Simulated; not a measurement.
# The silver atom (doublet): density functionals in def2-QZVPP, part 2 of 2

The steps go on from the part before.

## Step 10: r2SCANh (unrestricted)

The input, in.yaml:

```yaml
crystal:
  periodic: [false, false, false]
  atoms:
    - {symbol: Ag, position_ang: [0.000000, 0.000000, 0.000000]}
basis:
  gaussian: {orbitals: "def2-QZVPP.json"}
magnetization: {spin_polarized: true, initial_magnetization: 1}
hamiltonian: {xc: {name: r2SCANh}}
```

On the command line:

```bash
dft run in.yaml --threads 1 --pin off --events-out ev --progress --plain --max-ram 2611MiB
```

The program printed, shortened:

```text
Functional definition: r2SCANh
  name "r2SCANh"
  cite "Bursch, Neugebauer, Ehlert & Grimme, J. Chem. Phys. 156, 134105 (2022) doi:10.1063/5.0086040"
  cite "Furness, Kaplan, Ning, Perdew & Sun, J. Phys. Chem. Lett. 11, 8208 (2020) doi:10.1021/acs.jpclett.0c02405"
  cite "Furness, Kaplan, Ning, Perdew & Sun, J. Phys. Chem. Lett. 11, 9248 (2020) doi:10.1021/acs.jpclett.0c03077"
  parent r2scan
[...]
406 factors; their error is unknown
[...]
mean field -4000.17014845 eV, -147.0035415429 hartree, gradient 3.7e-5 eV, S^2 0.752671; 0 other end points of the search recorded, 0 dependent functions left out
reference -4000.17016773 eV, -147.0035422515 hartree; 10, 9 occupied and 78, 79 virtual orbitals, 406 factors
Total energy: -4000.17016773 eV, -147.0035422515 hartree
```

Wall time 3.4 s (1 thread of Intel Xeon, shared host).

From the report: ⟨S²⟩ of the determinant 0.753 (pure doublet: 0.75).

## Step 11: r2SCAN0 (unrestricted)

Changes to in.yaml since step 10:

```diff
@@ -7,2 +7,2 @@
 magnetization: {spin_polarized: true, initial_magnetization: 1}
-hamiltonian: {xc: {name: r2SCANh}}
+hamiltonian: {xc: {name: r2SCAN0}}
```

The command is unchanged.

The program printed, shortened:

```text
Functional definition: r2SCAN0
  name "r2SCAN0"
  cite "Bursch, Neugebauer, Ehlert & Grimme, J. Chem. Phys. 156, 134105 (2022) doi:10.1063/5.0086040"
  cite "Furness, Kaplan, Ning, Perdew & Sun, J. Phys. Chem. Lett. 11, 8208 (2020) doi:10.1021/acs.jpclett.0c02405"
  cite "Furness, Kaplan, Ning, Perdew & Sun, J. Phys. Chem. Lett. 11, 9248 (2020) doi:10.1021/acs.jpclett.0c03077"
  parent r2scan
[...]
458 factors; their error is unknown
[...]
mean field -3999.56619431 eV, -146.9813466376 hartree, gradient 3.9e-5 eV, S^2 0.752248; 0 other end points of the search recorded, 0 dependent functions left out
reference -3999.56621057 eV, -146.9813472350 hartree; 10, 9 occupied and 78, 79 virtual orbitals, 458 factors
Total energy: -3999.56621057 eV, -146.9813472350 hartree
```

Run time: 3.1 s. Hardware: 1 thread of Intel Xeon, shared host.

From the report: ⟨S²⟩ of the determinant 0.752 (pure doublet: 0.75).

## Step 12: BHLYP (unrestricted)

Changes to in.yaml since step 11:

```diff
@@ -7,2 +7,2 @@
 magnetization: {spin_polarized: true, initial_magnetization: 1}
-hamiltonian: {xc: {name: r2SCAN0}}
+hamiltonian: {xc: {name: BHLYP}}
```

The command is unchanged.

The program printed:

```text
Functional definition: BHLYP
  name "BHLYP"
  cite "Becke, J. Chem. Phys. 98, 1372 (1993) doi:10.1063/1.464304"
  cite "Becke, Phys. Rev. A 38, 3098 (1988) doi:10.1103/PhysRevA.38.3098"
  cite "Lee, Yang & Parr, Phys. Rev. B 37, 785 (1988) doi:10.1103/PhysRevB.37.785"
  parameter a = 0.5
  exchange = (1 - a)*b88_x + a*exact_x
  correlation = lyp_c
513 factors; their error is unknown
mean field evaluation 1: about -3995.1802 eV, gradient 2.4e1 eV
mean field evaluation 2: about -3994.4799 eV, gradient 3.1e1 eV
mean field evaluation 4: about -3996.7209 eV, gradient 1.3e-1 eV
mean field evaluation 8: about -3996.8227 eV, gradient 2.3e-3 eV
mean field -3996.82271311 eV, -146.8805255632 hartree, gradient 1.7e-5 eV, S^2 0.750477; 0 other end points of the search recorded, 0 dependent functions left out
reference -3996.82281753 eV, -146.8805294003 hartree; 10, 9 occupied and 78, 79 virtual orbitals, 513 factors
Total energy: -3996.82281753 eV, -146.8805294003 hartree
```

Wall time 1.8 s (1 thread of Intel Xeon, shared host).

From the report: ⟨S²⟩ of the determinant 0.750 (pure doublet: 0.75).

## Step 13: CAM-B3LYP (unrestricted)

Changes to in.yaml since step 12:

```diff
@@ -7,2 +7,2 @@
 magnetization: {spin_polarized: true, initial_magnetization: 1}
-hamiltonian: {xc: {name: BHLYP}}
+hamiltonian: {xc: {name: CAM-B3LYP}}
```

The command is unchanged.

The program printed, shortened:

```text
Functional definition: CAM-B3LYP
  name "CAM-B3LYP"
  cite "Yanai, Tew & Handy, Chem. Phys. Lett. 393, 51 (2004) doi:10.1016/j.cplett.2004.06.011"
  cite "Iikura, Tsuneda, Yanai & Hirao, J. Chem. Phys. 115, 3540 (2001) doi:10.1063/1.1383587"
  cite "Becke, Phys. Rev. A 38, 3098 (1988) doi:10.1103/PhysRevA.38.3098"
  cite "Lee, Yang & Parr, Phys. Rev. B 37, 785 (1988) doi:10.1103/PhysRevB.37.785"
  cite "Vosko, Wilk & Nusair, Can. J. Phys. 58, 1200 (1980) doi:10.1139/p80-159"
[...]
  # Exact exchange under (alpha + beta erf(omega r))/r, Becke's under what is left of 1/r.
[...]
431 factors; their error is unknown
102 factors; integrals over basis functions are off by at most 9.5e-5 eV
[...]
mean field -3998.44363077 eV, -146.9400931885 hartree, gradient 5.6e-5 eV, S^2 0.750398; 0 other end points of the search recorded, 0 dependent functions left out
reference -3998.44370575 eV, -146.9400959439 hartree; 10, 9 occupied and 78, 79 virtual orbitals, 431 factors
Total energy: -3998.44370575 eV, -146.9400959439 hartree
```

Run time: 1.9 s. Hardware: 1 thread of Intel Xeon, shared host.

From the report: ⟨S²⟩ of the determinant 0.750 (pure doublet: 0.75).

## Step 14: wB97X-V (unrestricted)

Changes to in.yaml since step 13:

```diff
@@ -7,2 +7,2 @@
 magnetization: {spin_polarized: true, initial_magnetization: 1}
-hamiltonian: {xc: {name: CAM-B3LYP}}
+hamiltonian: {xc: {name: wB97X-V}}
```

Same command.

The program printed, shortened:

```text
Functional definition: wB97X-V
  name "wB97X-V"
  cite "Mardirossian & Head-Gordon, Phys. Chem. Chem. Phys. 16, 9904 (2014) doi:10.1039/C3CP54374A"
  cite "Becke, J. Chem. Phys. 107, 8554 (1997) doi:10.1063/1.475007"
  cite "Vydrov & Van Voorhis, J. Chem. Phys. 133, 244103 (2010) doi:10.1063/1.3521275"
[...]
      + integral(e_c_pw_opposite_spin*poly(b97_u_opposite, cos0, cos1)) + vv10(b, c)
431 factors; their error is unknown
93 factors; integrals over basis functions are off by at most 2.3e-4 eV
[...]
mean field -3998.41090261 eV, -146.9388904505 hartree, gradient 3.1e-5 eV, S^2 0.750265; 0 other end points of the search recorded, 0 dependent functions left out
reference -3998.41090497 eV, -146.9388905376 hartree; 10, 9 occupied and 78, 79 virtual orbitals, 431 factors
Total energy: -3998.41090497 eV, -146.9388905376 hartree
```

Wall time 3.8 s (1 thread of Intel Xeon, shared host).

From the report: ⟨S²⟩ of the determinant 0.750 (pure doublet: 0.75).

## Step 15: wB97M-V (unrestricted)

Changes to in.yaml since step 14:

```diff
@@ -7,2 +7,3 @@
 magnetization: {spin_polarized: true, initial_magnetization: 1}
-hamiltonian: {xc: {name: wB97X-V}}
+hamiltonian: {xc: {name: wB97M-V}}
+output: {orbitals: {seedname: orbitals}}
```

Same command.

The program printed, shortened:

```text
Functional definition: wB97M-V
  name "wB97M-V"
  cite "Mardirossian & Head-Gordon, J. Chem. Phys. 144, 214110 (2016) doi:10.1063/1.4952647"
  cite "Becke, J. Chem. Phys. 107, 8554 (1997) doi:10.1063/1.475007"
  cite "Vydrov & Van Voorhis, J. Chem. Phys. 133, 244103 (2010) doi:10.1063/1.3521275"
  # Of w^i u^j: cxij and so on, Table III.
[...]
  gx(w, u) = 1 - cx + cx01*u + cx10*w
  gss(w, u) = css00 + css04*u^4 + css10*w + css20*w^2 + css43*w^4*u^3
  gos(w, u) = cos00 + cos10*w + (cos20 + cos21*u)*w^2 + (cos60 + cos61*u)*w^6
[...]
      + integral(e_c_pw_mod_opposite_spin*gos(b97_w_opposite, b97_u_opposite)) + vv10(b, c)
413 factors; their error is unknown
93 factors; integrals over basis functions are off by at most 2.3e-4 eV
[...]
mean field -3997.38095949 eV, -146.9010407390 hartree, gradient 7.7e-5 eV, S^2 0.750322; 0 other end points of the search recorded, 0 dependent functions left out
reference -3997.38099274 eV, -146.9010419610 hartree; 10, 9 occupied and 78, 79 virtual orbitals, 413 factors
Total energy: -3997.38099274 eV, -146.9010419610 hartree
```

Run time: 5.5 s. Hardware: 1 thread of Intel Xeon, shared host.

From the report: ⟨S²⟩ of the determinant 0.750 (pure doublet: 0.75).

## Step 16: HSE06 (unrestricted)

Changes to in.yaml since step 15:

```diff
@@ -7,3 +7,2 @@
 magnetization: {spin_polarized: true, initial_magnetization: 1}
-hamiltonian: {xc: {name: wB97M-V}}
-output: {orbitals: {seedname: orbitals}}
+hamiltonian: {xc: {name: HSE06}}
```

Launched as before.

The program printed, shortened:

```text
Functional definition: HSE06
  name "HSE06"
  cite "Heyd, Scuseria & Ernzerhof, J. Chem. Phys. 118, 8207 (2003) doi:10.1063/1.1564060"
  cite "Krukau, Vydrov, Izmaylov & Scuseria, J. Chem. Phys. 125, 224106 (2006) doi:10.1063/1.2404663"
  cite "Heyd & Scuseria, J. Chem. Phys. 120, 7274 (2004) doi:10.1063/1.1668634"
  cite "Ernzerhof & Perdew, J. Chem. Phys. 109, 3313 (1998) doi:10.1063/1.476928"
  cite "Perdew, Burke & Ernzerhof, Phys. Rev. Lett. 77, 3865 (1996) doi:10.1103/PhysRevLett.77.3865"
  parent pbe
[...]
  # The whole range is PBE's own exchange, as in plane waves. The composition of these papers is wPBEh.
[...]
458 factors; their error is unknown
36 factors; integrals over basis functions are off by at most 1.6e-4 eV
[...]
mean field -3999.18989307 eV, -146.9675178220 hartree, gradient 1.5e-5 eV, S^2 0.751307; 0 other end points of the search recorded, 0 dependent functions left out
reference -3999.18993069 eV, -146.9675192047 hartree; 10, 9 occupied and 78, 79 virtual orbitals, 458 factors
Total energy: -3999.18993069 eV, -146.9675192047 hartree
```

It took 2.4 s on 1 thread of Intel Xeon, shared host.

From the report: ⟨S²⟩ of the determinant 0.751 (pure doublet: 0.75).

## Step 17: B2PLYP (unrestricted)

Changes to in.yaml since step 16:

```diff
@@ -7,2 +7,3 @@
 magnetization: {spin_polarized: true, initial_magnetization: 1}
-hamiltonian: {xc: {name: HSE06}}
+hamiltonian: {xc: {name: B2PLYP}}
+correlation: {electrons: outside_noble_gas}
```

The command is unchanged.

The program printed, shortened:

```text
Functional definition: B2PLYP
  name "B2PLYP"
  cite "Grimme, J. Chem. Phys. 124, 034108 (2006) doi:10.1063/1.2148954"
  cite "Becke, Phys. Rev. A 38, 3098 (1988) doi:10.1103/PhysRevA.38.3098"
  cite "Lee, Yang & Parr, Phys. Rev. B 37, 785 (1988) doi:10.1103/PhysRevB.37.785"
[...]
605 factors; integrals over basis functions are off by at most 2.6e-4 eV
[...]
mean field -3991.53261341 eV, -146.6861179849 hartree, gradient 7.5e-6 eV, S^2 0.750826; 0 other end points of the search recorded, 0 dependent functions left out
4 core orbitals not correlated: weight in the atoms' cores, before any rotation towards them, 1.000 or more for the frozen orbitals, at most 0.000 for the correlated occupied ones
reference -3991.53271155 eV, -146.6861215913 hartree; 6, 5 occupied and 78, 79 virtual orbitals, 605 factors
second order -13.41790531 eV of doubles, -0.00000000 eV of singles
Total energy: -3995.15554598 eV, -146.8192583011 hartree
```

It took 2.7 s on 1 thread of Intel Xeon, shared host.

From the report: ⟨S²⟩ of the determinant 0.751 (pure doublet: 0.75).

## Step 18: PBE-QIDH (unrestricted)

Changes to in.yaml since step 17:

```diff
@@ -7,3 +7,3 @@
 magnetization: {spin_polarized: true, initial_magnetization: 1}
-hamiltonian: {xc: {name: B2PLYP}}
+hamiltonian: {xc: {name: PBE-QIDH}}
 correlation: {electrons: outside_noble_gas}
```

The command is unchanged.

The program printed, shortened:

```text
Functional definition: PBE-QIDH
  name "PBE-QIDH"
  cite "Brémond, Sancho-García, Pérez-Jiménez & Adamo, J. Chem. Phys. 141, 031101 (2014) doi:10.1063/1.4890314"
  cite "Perdew, Burke & Ernzerhof, Phys. Rev. Lett. 77, 3865 (1996) doi:10.1103/PhysRevLett.77.3865"
[...]
605 factors; integrals over basis functions are off by at most 2.6e-4 eV
[...]
mean field -3991.17075234 eV, -146.6728198358 hartree, gradient 4.5e-6 eV, S^2 0.751518; 0 other end points of the search recorded, 0 dependent functions left out
4 core orbitals not correlated: weight in the atoms' cores, before any rotation towards them, 1.000 or more for the frozen orbitals, at most 0.000 for the correlated occupied ones
reference -3991.17076364 eV, -146.6728202510 hartree; 6, 5 occupied and 78, 79 virtual orbitals, 605 factors
second order -12.63374182 eV of doubles, -0.00000000 eV of singles
Total energy: -3995.38201091 eV, -146.8275807339 hartree
```

Wall time 3.4 s (1 thread of Intel Xeon, shared host).

From the report: ⟨S²⟩ of the determinant 0.752 (pure doublet: 0.75).

## Step 19: Side by side

```csv
functional,energy (eV),⟨S²⟩,time
SPW92,-3992.0741,0.751,0.87 s
PBE,-3999.6884,0.751,1.4 s
BLYP,-3998.6159,0.751,1.6 s
revPBE,-4001.0572,0.752,1.6 s
r2SCAN,-4000.5814,0.753,3 s
B97M-V,-3999.0811,0.751,4.8 s
PBE0,-3999.2111,0.751,1.7 s
B3LYP,-4000.9234,0.751,1.9 s
r2SCANh,-4000.1702,0.753,3.4 s
r2SCAN0,-3999.5662,0.752,3.1 s
BHLYP,-3996.8228,0.750,1.8 s
CAM-B3LYP,-3998.4437,0.750,1.9 s
wB97X-V,-3998.4109,0.750,3.8 s
wB97M-V,-3997.3810,0.750,5.5 s
HSE06,-3999.1899,0.751,2.4 s
B2PLYP,-3995.1555,0.751,2.7 s
PBE-QIDH,-3995.3820,0.752,3.4 s
```

Orbital levels of the runs that wrote orbitals: PBE HOMO -4.79, LUMO -4.00 eV; PBE0 HOMO -5.36, LUMO -2.86 eV; wB97M-V HOMO -7.03, LUMO -1.39 eV.

## Step 20: Outcome

This closing draws on all 2 parts.

```
                quantity                        value
spread of total energies                       9.0 eV
       quickest, slowest  SPW92 0.87 s, wB97M-V 5.5 s
```

**Reading.** Total energies of different functionals can't be ranked; only differences within one functional count. These atomic energies are the zero for atomisation energies at the same level.
